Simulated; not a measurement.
# HfO2: B on a O site

What does B on a O site do to the electrons of HfO2 (Pca2_1 host)? The defect is relaxed in a supercell and its densities are compared with the perfect crystal's.

Computed with an electronic-structure code (DFT PBE, scalar-relativistic, plane waves, PAW, unless a step's input says otherwise).

## (1) The system as given

Symmetry: Pca2_1, No. 29, orthorhombic system. The conventional cell has a = 5.219 Å, b = 5.005 Å, c = 5.033 Å, α = 90.00°, β = 90.00°, γ = 90.00°. Hf (site symmetry 1) has 7 O at 2.02 to 2.23 Å in its first shell of neighbours. Around O (site symmetry 1) lie 3 Hf at 2.02 to 2.13 Å. O (site symmetry 1) has 4 Hf at 2.11 to 2.23 Å in its first shell of neighbours.

Structure file:

```cif
data_structure
_symmetry_space_group_name_H-M 'P 1'
_symmetry_Int_Tables_number 1
_cell_length_a 8.8101
_cell_length_b 8.8101
_cell_length_c 8.8101
_cell_angle_alpha 107.339
_cell_angle_beta 110.769
_cell_angle_gamma 110.327
_cell_volume 525.86
loop_
_atom_site_label
_atom_site_type_symbol
_atom_site_fract_x
_atom_site_fract_y
_atom_site_fract_z
_atom_site_occupancy
Hf1 Hf 0.25446 0.13722 0.15024 1
Hf2 Hf 0.75446 0.63722 0.15024 1
Hf3 Hf 0.75446 0.13722 0.65024 1
Hf4 Hf 0.25446 0.63722 0.65024 1
Hf5 Hf 0.00446 0.10422 0.36724 1
Hf6 Hf 0.50446 0.60422 0.36724 1
Hf7 Hf 0.50446 0.10422 0.86724 1
Hf8 Hf 0.00446 0.60422 0.86724 1
Hf9 Hf 0.98698 0.38722 0.13276 1
Hf10 Hf 0.48698 0.88722 0.13276 1
Hf11 Hf 0.48698 0.38722 0.63276 1
Hf12 Hf 0.98698 0.88722 0.63276 1
Hf13 Hf 0.73698 0.35422 0.34976 1
Hf14 Hf 0.23698 0.85422 0.34976 1
Hf15 Hf 0.23698 0.35422 0.84976 1
Hf16 Hf 0.73698 0.85422 0.84976 1
O1 O 0.22531 0.37357 0.21961 1
O2 O 0.72531 0.87357 0.21961 1
O3 O 0.72531 0.37357 0.71961 1
O4 O 0.22531 0.87357 0.71961 1
O5 O 0.97531 0.00570 0.10174 1
O6 O 0.47531 0.50570 0.10174 1
O7 O 0.47531 0.00570 0.60174 1
O8 O 0.97531 0.50570 0.60174 1
O9 O 0.47620 0.11312 0.09703 1
O10 O 0.97620 0.61312 0.09703 1
O11 O 0.97620 0.11312 0.59703 1
O12 O 0.47620 0.61312 0.59703 1
O13 O 0.72620 0.37917 0.11308 1
O14 O 0.22620 0.87917 0.11308 1
O15 O 0.22620 0.37917 0.61308 1
O16 O 0.72620 0.87917 0.61308 1
O17 O 0.26609 0.12917 0.40297 1
O18 O 0.76609 0.62917 0.40297 1
O19 O 0.76609 0.12917 0.90297 1
O20 O 0.26609 0.62917 0.90297 1
O21 O 0.51609 0.36312 0.38692 1
O22 O 0.01609 0.86312 0.38692 1
O23 O 0.01609 0.36312 0.88692 1
O24 O 0.51609 0.86312 0.88692 1
O25 O 0.65396 0.12357 0.39826 1
O26 O 0.15396 0.62357 0.39826 1
O27 O 0.15396 0.12357 0.89826 1
O28 O 0.65396 0.62357 0.89826 1
O29 O 0.90396 0.25570 0.28039 1
O30 O 0.40396 0.75570 0.28039 1
O31 O 0.40396 0.25570 0.78039 1
O32 O 0.90396 0.75570 0.78039 1
```

The runs take a perfect supercell of 48 atoms; the defect goes to fractional position (0.225, 0.374, 0.220).

## (2) The perfect supercell

Contents of input.yaml:

```yaml
crystal:
  lattice:
    - [-5.219463, 5.004764, 5.032685]
    - [5.219463, -5.004764, 5.032685]
    - [5.219463, 5.004764, -5.032685]
  atoms:
    - { symbol: Hf, position: [0.25446, 0.137223, 0.150243] }
    - { symbol: Hf, position: [0.75446, 0.637223, 0.150243] }
    - { symbol: Hf, position: [0.75446, 0.137223, 0.650243] }
    - { symbol: Hf, position: [0.25446, 0.637223, 0.650243] }
    - { symbol: Hf, position: [0.00446, 0.104217, 0.367237] }
    - { symbol: Hf, position: [0.50446, 0.604217, 0.367237] }
    - { symbol: Hf, position: [0.50446, 0.104217, 0.867237] }
    - { symbol: Hf, position: [0.00446, 0.604217, 0.867237] }
    - { symbol: Hf, position: [0.986981, 0.387223, 0.132763] }
    - { symbol: Hf, position: [0.486981, 0.887223, 0.132763] }
    - { symbol: Hf, position: [0.486981, 0.387223, 0.632763] }
    - { symbol: Hf, position: [0.986981, 0.887223, 0.632763] }
    - { symbol: Hf, position: [0.736981, 0.354217, 0.349757] }
    - { symbol: Hf, position: [0.236981, 0.854217, 0.349757] }
    - { symbol: Hf, position: [0.236981, 0.354217, 0.849757] }
    - { symbol: Hf, position: [0.736981, 0.854217, 0.849757] }
    - { symbol: O, position: [0.225311, 0.37357, 0.219614] }
    - { symbol: O, position: [0.725311, 0.87357, 0.219614] }
    - { symbol: O, position: [0.725311, 0.37357, 0.719614] }
    - { symbol: O, position: [0.225311, 0.87357, 0.719614] }
    - { symbol: O, position: [0.975311, 0.005697, 0.101741] }
    - { symbol: O, position: [0.475311, 0.505697, 0.101741] }
    - { symbol: O, position: [0.475311, 0.005697, 0.601741] }
    - { symbol: O, position: [0.975311, 0.505697, 0.601741] }
    - { symbol: O, position: [0.476205, 0.11312, 0.097033] }
    - { symbol: O, position: [0.976205, 0.61312, 0.097033] }
    - { symbol: O, position: [0.976205, 0.11312, 0.597033] }
    - { symbol: O, position: [0.476205, 0.61312, 0.597033] }
    - { symbol: O, position: [0.726205, 0.379172, 0.113084] }
    - { symbol: O, position: [0.226205, 0.879172, 0.113084] }
    - { symbol: O, position: [0.226205, 0.379172, 0.613084] }
    - { symbol: O, position: [0.726205, 0.879172, 0.613084] }
    - { symbol: O, position: [0.266088, 0.129172, 0.402967] }
    - { symbol: O, position: [0.766088, 0.629172, 0.402967] }
    - { symbol: O, position: [0.766088, 0.129172, 0.902967] }
    - { symbol: O, position: [0.266088, 0.629172, 0.902967] }
    - { symbol: O, position: [0.516088, 0.36312, 0.386916] }
    - { symbol: O, position: [0.016088, 0.86312, 0.386916] }
    - { symbol: O, position: [0.016088, 0.36312, 0.886916] }
    - { symbol: O, position: [0.516088, 0.86312, 0.886916] }
    - { symbol: O, position: [0.653956, 0.12357, 0.398259] }
    - { symbol: O, position: [0.153956, 0.62357, 0.398259] }
    - { symbol: O, position: [0.153956, 0.12357, 0.898259] }
    - { symbol: O, position: [0.653956, 0.62357, 0.898259] }
    - { symbol: O, position: [0.903956, 0.255697, 0.280386] }
    - { symbol: O, position: [0.403956, 0.755697, 0.280386] }
    - { symbol: O, position: [0.403956, 0.255697, 0.780386] }
    - { symbol: O, position: [0.903956, 0.755697, 0.780386] }
basis:
  ecutwfc: 420
  fft_grid_basis: typed
kpoints:
  mp_grid: { grid: [2, 2, 2] }
hamiltonian:
  xc: pbe
  pseudopotentials: { kind: paw }
scf:
  occupations: { method: gaussian, width: 0.05 }
output:
  forces: true
  stress: false
  eigenvalues: true
  bader: false
  write_density: true
  volumetric_format: npy
```

Run with:

```bash
dft run input.yaml --threads 4 --pin off --max-ram 10240MiB --backend cpu --events-out ev --progress --plain --runs-dir out
```

Standard output, cut to the lines that bear on the results:

```text
Warning: the atoms were moved onto the symmetric positions of the space group found under crystal.symmetry.tolerance 1.0e-5 (fractional; no operation is sought that the atoms, as they stand in a round, miss by more than twice it, and no atom is moved by as much as it), and the run uses [...]
Warning: RAYON_NUM_THREADS=4 ignored (pool sized by the plan → 4); use --threads N
[...]
Pseudopotentials: kind: paw
Pseudopotential: Hf, paw, valence charge 26, recommended cutoff 420 eV (normal), Hf.paw
Pseudopotential: O, paw, valence charge 6, recommended cutoff 420 eV (normal), O.paw
Functional definition: PBE
[...]
Crystal: 48 atoms, lattice volume = 525.859 Å³
Basis set: ecut = 420 eV, 10293 PW (Γ), exchange–correlation on 120×120×120 points (8 copies of the dense FFT grid, shifted against one another)
[...]
SCF iter   8: F=-269784.980348 eV  HF=-269784.980348 eV  |F-HF|=1.02e-8  |Δ(HF+E_count)|=   1.09e-7  Δρ=3.67e-6  dr2=6.04e-8  ethr=1.64e-11  ⟨swp⟩=10.0  Hψ=8104  notcnv=0
[...]
SCF converged after 8 iterations
Free energy (F): -269784.980348 eV
[...]
E sigma→0 (E₀):  -269784.980348 eV
Fermi energy:    17.492845 eV
[...]
--- Forces (eV/Å), atoms counted from 1 ---
  atom   1  Hf    -0.05227608     0.02670283     0.08950222
  atom   2  Hf    -0.05227608     0.02670283     0.08950222
  atom   3  Hf    -0.05227608     0.02670283     0.08950222
  atom   4  Hf    -0.05227608     0.02670283     0.08950222
  atom   5  Hf     0.05227608     0.02670283     0.08950222
  atom   6  Hf     0.05227608     0.02670283     0.08950222
  atom   7  Hf     0.05227608     0.02670283     0.08950222
  atom   8  Hf     0.05227608     0.02670283     0.08950222
[...]
--- Band table (eV; the first three rows and the last of 5) ---
[...]
```

Wall time 39 s (4 threads of Arm Neoverse N1, shared host); peak memory 3.6 GiB.

## (3) Relaxing the defect cell

Atoms within 3.2 Å of the site are nudged at random by about 0.03 Å, and the nearest get small starting moments, so that symmetry and spin can break.

Contents of input.yaml:

```yaml
crystal:
  lattice:
    - [-5.219463, 5.004764, 5.032685]
    - [5.219463, -5.004764, 5.032685]
    - [5.219463, 5.004764, -5.032685]
  atoms:
    - { symbol: Hf, position: [0.2546330346, 0.1355634662, 0.146321683], spin: 0.5 }
    - { symbol: Hf, position: [0.75446, 0.637223, 0.150243] }
    - { symbol: Hf, position: [0.75446, 0.137223, 0.650243] }
    - { symbol: Hf, position: [0.25446, 0.637223, 0.650243] }
    - { symbol: Hf, position: [0.00446, 0.104217, 0.367237] }
    - { symbol: Hf, position: [0.5021347688, 0.600439978, 0.3656131668], spin: 0.5 }
    - { symbol: Hf, position: [0.50446, 0.104217, 0.867237] }
    - { symbol: Hf, position: [0.00446, 0.604217, 0.867237] }
    - { symbol: Hf, position: [0.9892527171, 0.3902355113, 0.1340772747], spin: 0.5 }
    - { symbol: Hf, position: [0.486981, 0.887223, 0.132763] }
    - { symbol: Hf, position: [0.486981, 0.387223, 0.632763] }
    - { symbol: Hf, position: [0.986981, 0.887223, 0.632763] }
    - { symbol: Hf, position: [0.736981, 0.354217, 0.349757] }
    - { symbol: Hf, position: [0.236981, 0.854217, 0.349757] }
    - { symbol: Hf, position: [0.236981, 0.354217, 0.849757] }
    - { symbol: Hf, position: [0.736981, 0.854217, 0.849757] }
    - { symbol: B, position: [0.2341942633, 0.3710800737, 0.2226525653], spin: 0.5 }
    - { symbol: O, position: [0.725311, 0.87357, 0.219614] }
    - { symbol: O, position: [0.725311, 0.37357, 0.719614] }
    - { symbol: O, position: [0.225311, 0.87357, 0.719614] }
    - { symbol: O, position: [0.969370036, 0.0096051603, 0.1037074042] }
    - { symbol: O, position: [0.466132052, 0.5009046688, 0.101316697] }
    - { symbol: O, position: [0.475311, 0.005697, 0.601741] }
    - { symbol: O, position: [0.975311, 0.505697, 0.601741] }
    - { symbol: O, position: [0.476205, 0.11312, 0.097033] }
    - { symbol: O, position: [0.976205, 0.61312, 0.097033] }
    - { symbol: O, position: [0.976205, 0.11312, 0.597033] }
    - { symbol: O, position: [0.4724831944, 0.6046047196, 0.5958027217] }
    - { symbol: O, position: [0.726205, 0.379172, 0.113084] }
    - { symbol: O, position: [0.226205, 0.879172, 0.113084] }
    - { symbol: O, position: [0.226205, 0.379172, 0.613084] }
    - { symbol: O, position: [0.726205, 0.879172, 0.613084] }
    - { symbol: O, position: [0.2666026434, 0.1336809935, 0.4089508444] }
    - { symbol: O, position: [0.766088, 0.629172, 0.402967] }
    - { symbol: O, position: [0.766088, 0.129172, 0.902967] }
    - { symbol: O, position: [0.266088, 0.629172, 0.902967] }
    - { symbol: O, position: [0.5147180416, 0.3668687513, 0.3868917731] }
    - { symbol: O, position: [0.016088, 0.86312, 0.386916] }
    - { symbol: O, position: [0.0182117514, 0.3665597403, 0.8900844478] }
    - { symbol: O, position: [0.516088, 0.86312, 0.886916] }
    - { symbol: O, position: [0.653956, 0.12357, 0.398259] }
    - { symbol: O, position: [0.1569309594, 0.6231291136, 0.3948021759] }
    - { symbol: O, position: [0.1576539625, 0.1240607374, 0.8965258048] }
    - { symbol: O, position: [0.653956, 0.62357, 0.898259] }
    - { symbol: O, position: [0.9015907769, 0.2557955943, 0.2797118068] }
    - { symbol: O, position: [0.4058812699, 0.7601066687, 0.2831807071] }
    - { symbol: O, position: [0.403956, 0.255697, 0.780386] }
    - { symbol: O, position: [0.903956, 0.755697, 0.780386] }
magnetization:
  spin_polarized: true
basis:
  ecutwfc: 420
  fft_grid_basis: typed
kpoints:
  mp_grid: { grid: [2, 2, 2] }
hamiltonian:
  xc: pbe
  pseudopotentials: { kind: paw }
scf:
  occupations: { method: gaussian, width: 0.05 }
output:
  forces: true
  stress: false
  eigenvalues: false
  bader: false
  write_density: false
  volumetric_format: npy
  populations: true
relax:
  adjacent_minimum: "off"
  max_steps: 30
  f_tol: 0.05
```

Run with:

```bash
dft run input.yaml --threads 4 --pin off --max-ram 10240MiB --backend cpu --events-out ev --progress --plain --runs-dir out
```

Standard output:

```text
settings of this run that can trade accuracy for cost: output.eigenvalues: false. Do not mix this run's numbers with those of runs without the same settings; the input reference describes each key
Warning: RAYON_NUM_THREADS=4 ignored (pool sized by the plan → 4); use --threads N
Engine: dft, aarch64-unknown-linux-gnu
[... 2 set-up lines as earlier in the session ...]
Pseudopotential: B, paw, valence charge 3, recommended cutoff 420 eV (normal), B.paw
[... 2 set-up lines as earlier in the session ...]
  parameter kappa = 0.804
  parameter beta = 0.06672455060314922
  exchange = pbe_x(kappa = kappa, mu = beta*pi^2/3)
  correlation = pbe_c(beta = beta)
Crystal: 48 atoms, lattice volume = 525.859 Å³
Basis set: ecut = 420 eV, 10293 PW (Γ), exchange–correlation on 120×120×120 points (8 copies of the dense FFT grid, shifted against one another)
Bands: 365, of which v1, the nominal top of the filled ones, is band 303 counted from 1 (302 counted from 0)
Symmetry: 1 space group operations
Space group: P1 (ITA 1), of the structure as read, at distance tolerance 8.1e-5 Å
Magnetic group: BNS 1.1 (UNI 1), of the structure as read, at distance tolerance 8.1e-5 Å
k-points: 8
Non-local potential: Hf, projectors of the file, l = 0: 3, l = 1: 2, l = 2: 2, l = 3: 3
Non-local potential: B, projectors of the file, l = 0: 2, l = 1: 2, l = 2: 1
Non-local potential: O, projectors of the file, l = 0: 2, l = 1: 2, l = 2: 1
PAW form: soft (Blöchl's): semilocal exchange-correlation on the pseudo side does not see the compensation charge
PAW one-centre angular grid: Hf, 590 points (default); XC on 64 Gauss nodes
PAW one-centre angular grid: B, 110 points (default); XC on 64 Gauss nodes
PAW one-centre angular grid: O, 110 points (default); XC on 64 Gauss nodes
Initial density: superposition of atomic densities (chi_scale 0.1, normalization cell, long waves kept (reshape's long-wave potential 0.25 eV rms))
Starting moments: Σ|m| = 2 μB on 4 of 48 sites
Initial wavefunctions: pseudopotential atomic-orbital guess
Functional: x = pbe(κ = 0.804, μ = 0.2195149727645171), c = pbe(β = 0.06672455060314922)
SCF iter   1: F=—  HF=-269370.257844 eV  |F-HF|=—  |Δ(HF+E_count)|=         —  Δρ=4.55e-2 (↑4.52e-2 ↓4.55e-2)  dr2=4.91e1  dr2_m=1.19e-1  M=1.000 μB ∫|m|=1.223 μB  β_m=0.30  ethr=3.10e-3  ⟨swp⟩=5.0  Hψ=18077  notcnv=0  defer=327
Mixer restart at iter 1: flushing history
preconditioner: auto → Resta (q_TF=auto, 2.793 Å⁻¹)  ε∞=5.2  [insulator: Δε(μ)=0.111 eV  Ē_g=18.898 eV  σ=0.050 eV  W_gap=0.88  n_scr=192 (ndim 8)  ℏωp=38.8 eV  f_vac=0.000  D(μ)=1.28/eV (n_scr^D=0)  ε∞_Penn≈5.2]
spin=Collinear: Resta preconditioning applied to the charge; magnetization (m = ρ↑ − ρ↓) channel mixes plain (no charge-response kernel on spin).
SCF iter   2: F=—  HF=-269367.103400 eV  |F-HF|=—  |Δ(HF+E_count)|=    3.15e0  Δρ=2.98e-2 (↑2.98e-2 ↓2.97e-2)  dr2=2.21e1  dr2_m=8.11e-2  M=1.000 μB ∫|m|=1.191 μB  β_m=0.54  ethr=3.10e-3  ⟨swp⟩=2.5  Hψ=9871  notcnv=0  defer=905
SCF iter   3: F=—  HF=-269364.612327 eV  |F-HF|=—  |Δ(HF+E_count)|=    2.49e0  Δρ=1.14e-2 (↑1.13e-2 ↓1.14e-2)  dr2=3.13e0  dr2_m=6.65e-3  M=1.000 μB ∫|m|=1.095 μB  β_m=0.53  ethr=3.10e-3  ⟨swp⟩=3.0  Hψ=8407  notcnv=0  defer=905
SCF iter   4: F=—  HF=-269363.826460 eV  |F-HF|=—  |Δ(HF+E_count)|=   7.86e-1  Δρ=4.41e-3 (↑4.41e-3 ↓4.30e-3)  dr2=2.78e-1  dr2_m=1.44e-3  M=1.000 μB ∫|m|=1.078 μB  β_m=0.74  ethr=5.17e-4  ⟨swp⟩=3.0  Hψ=11774  notcnv=0  defer=888
SCF iter   5: F=—  HF=-269364.127623 eV  |F-HF|=—  |Δ(HF+E_count)|=         —  Δρ=1.90e-3 (↑1.90e-3 ↓1.84e-3)  dr2=8.34e-2  dr2_m=4.19e-4  M=1.000 μB ∫|m|=1.076 μB  β_m=0.74  ethr=4.60e-5  ⟨swp⟩=2.1  Hψ=11470  notcnv=0  defer=890
Mixer restart at iter 5: flushing history
[... 120 lines left out ...]
    - { symbol: O, position: [0.7221010847629143, 0.36933668850995477, 0.7242044179460753] }
    - { symbol: O, position: [0.22362674102141433, 0.8745306623582528, 0.727315120533013] }
    - { symbol: O, position: [0.9817925546875264, 0.0005222631133751099, 0.1035178233908231] }
    - { symbol: O, position: [0.48334926089959657, 0.5074427782958268, 0.09811944351258026] }
    - { symbol: O, position: [0.4758059740582742, -0.006956278776966439, 0.6019984816843144] }
    - { symbol: O, position: [0.970976662697534, 0.49424793308786896, 0.6007274118515493] }
    - { symbol: O, position: [0.4765429280799169, 0.11657844043625198, 0.09436175227349103] }
    - { symbol: O, position: [0.976116977702602, 0.6181952341251478, 0.09559024365785054] }
    - { symbol: O, position: [0.9727253729636561, 0.11670328754709416, 0.5962252212565915] }
    - { symbol: O, position: [0.4137505484313264, 0.5698885106146292, 0.5314031210062072] }
    - { symbol: O, position: [0.7250605788748554, 0.37997508620148535, 0.1036952551061107] }
    - { symbol: O, position: [0.22526332622324635, 0.8784188493475522, 0.10650437946740865] }
    - { symbol: O, position: [0.22981931427303975, 0.3811136584379531, 0.6253936492615078] }
    - { symbol: O, position: [0.7234209334999466, 0.8741063086734226, 0.613368355038858] }
    - { symbol: O, position: [0.28266550696738035, 0.11584539922335073, 0.40777861293771817] }
    - { symbol: O, position: [0.781395919484232, 0.6334387534410836, 0.3998176773856459] }
    - { symbol: O, position: [0.7707789567591044, 0.12622357529151856, 0.9038677721701854] }
    - { symbol: O, position: [0.26632092156275616, 0.6300604132316631, 0.9039952587043922] }
    - { symbol: O, position: [0.5283596135869579, 0.3735657492863296, 0.3928903080820904] }
    - { symbol: O, position: [0.021811801836552625, 0.876144454689097, 0.39001577763876516] }
    - { symbol: O, position: [0.0182620009466562, 0.3664183810742826, 0.8949811208234826] }
    - { symbol: O, position: [0.5126870750487899, 0.8541124621074672, 0.8731894977616133] }
    - { symbol: O, position: [0.6443028366648602, 0.12196126265428058, 0.39611849132343807] }
    - { symbol: O, position: [0.12786755487252965, 0.6243071653617, 0.3950876875204076] }
    - { symbol: O, position: [0.14594868257626603, 0.12833274193640276, 0.9081089421748547] }
    - { symbol: O, position: [0.6461804951319978, 0.6234533023294515, 0.8836778524296411] }
    - { symbol: O, position: [0.8751583933238893, 0.2337543925209095, 0.2613996257246368] }
    - { symbol: O, position: [0.4055426528105056, 0.7570143319891055, 0.2745603170059948] }
    - { symbol: O, position: [0.39445487448787947, 0.24529403416928075, 0.7739562890580294] }
    - { symbol: O, position: [0.8976808733295614, 0.7491683200846803, 0.7710874615729582] }
--- Löwdin populations: 48 sites ---
  site symbol       q [e]    m [muB]
     0     Hf     24.6918     0.0868
     1     Hf     24.5754     0.0021
     2     Hf     24.5802     0.0011
     3     Hf     24.6012     0.0152
     4     Hf     24.6434    -0.0120
     5     Hf     24.7401     0.0169
     6     Hf     24.5909     0.0009
     7     Hf     24.5834     0.0017
     8     Hf     24.7116     0.1688
     9     Hf     24.5818     0.0020
    10     Hf     24.6231     0.0289
    11     Hf     24.5801     0.0001
    12     Hf     24.6030     0.0117
    13     Hf     24.5975     0.0146
    14     Hf     24.6016    -0.0005
    15     Hf     24.5911     0.0052
    16      B      3.5314     0.4618
    17      O      6.6690     0.0003
    18      O      6.6606     0.0010
    19      O      6.6549     0.0004
    20      O      6.6141    -0.0004
    21      O      6.6391     0.0002
    22      O      6.6622     0.0011
    23      O      6.6576     0.0010
    24      O      6.6515     0.0025
    25      O      6.6467     0.0015
    26      O      6.6677    -0.0002
    27      O      6.4993     0.0152
    28      O      6.6511     0.0071
    29      O      6.6536     0.0093
    30      O      6.6343     0.0017
    31      O      6.6618     0.0005
    32      O      6.6242     0.0153
    33      O      6.6478     0.0003
    34      O      6.6560     0.0019
    35      O      6.6577     0.0006
    36      O      6.6360     0.0468
    37      O      6.6561     0.0023
    38      O      6.6600     0.0008
    39      O      6.6697     0.0010
    40      O      6.6646     0.0003
    41      O      6.6418     0.0495
    42      O      6.6739    -0.0011
    43      O      6.6742     0.0005
    44      O      6.6385     0.0152
    45      O      6.6446     0.0018
    46      O      6.6675     0.0018
    47      O      6.6662     0.0011
  spilling = 0.002430 (of n_electrons = 605.000000)
settings of this run that can trade accuracy for cost: output.eigenvalues: false. Do not mix this run's numbers with those of runs without the same settings; the input reference describes each key
```

Wall time 39 min (4 threads of Arm Neoverse N1, shared host); peak memory 4.9 GiB.

```
step  energy from step 1 (eV)  largest force component (eV/Å)
   1                    0.000                           4.623
   2                   -1.360                           0.740
   3                   -1.683                           0.393
   4                   -1.874                           0.354
   5                   -2.108                           0.592
   6                   -2.437                           0.841
   7                   -2.740                           0.689
   8                   -2.530                           3.024
   9                   -2.837                           0.601
  10                   -2.841                           0.623
  11                   -2.871                           0.151
  12                   -2.877                           0.029
```

[end of part 1 of 3]
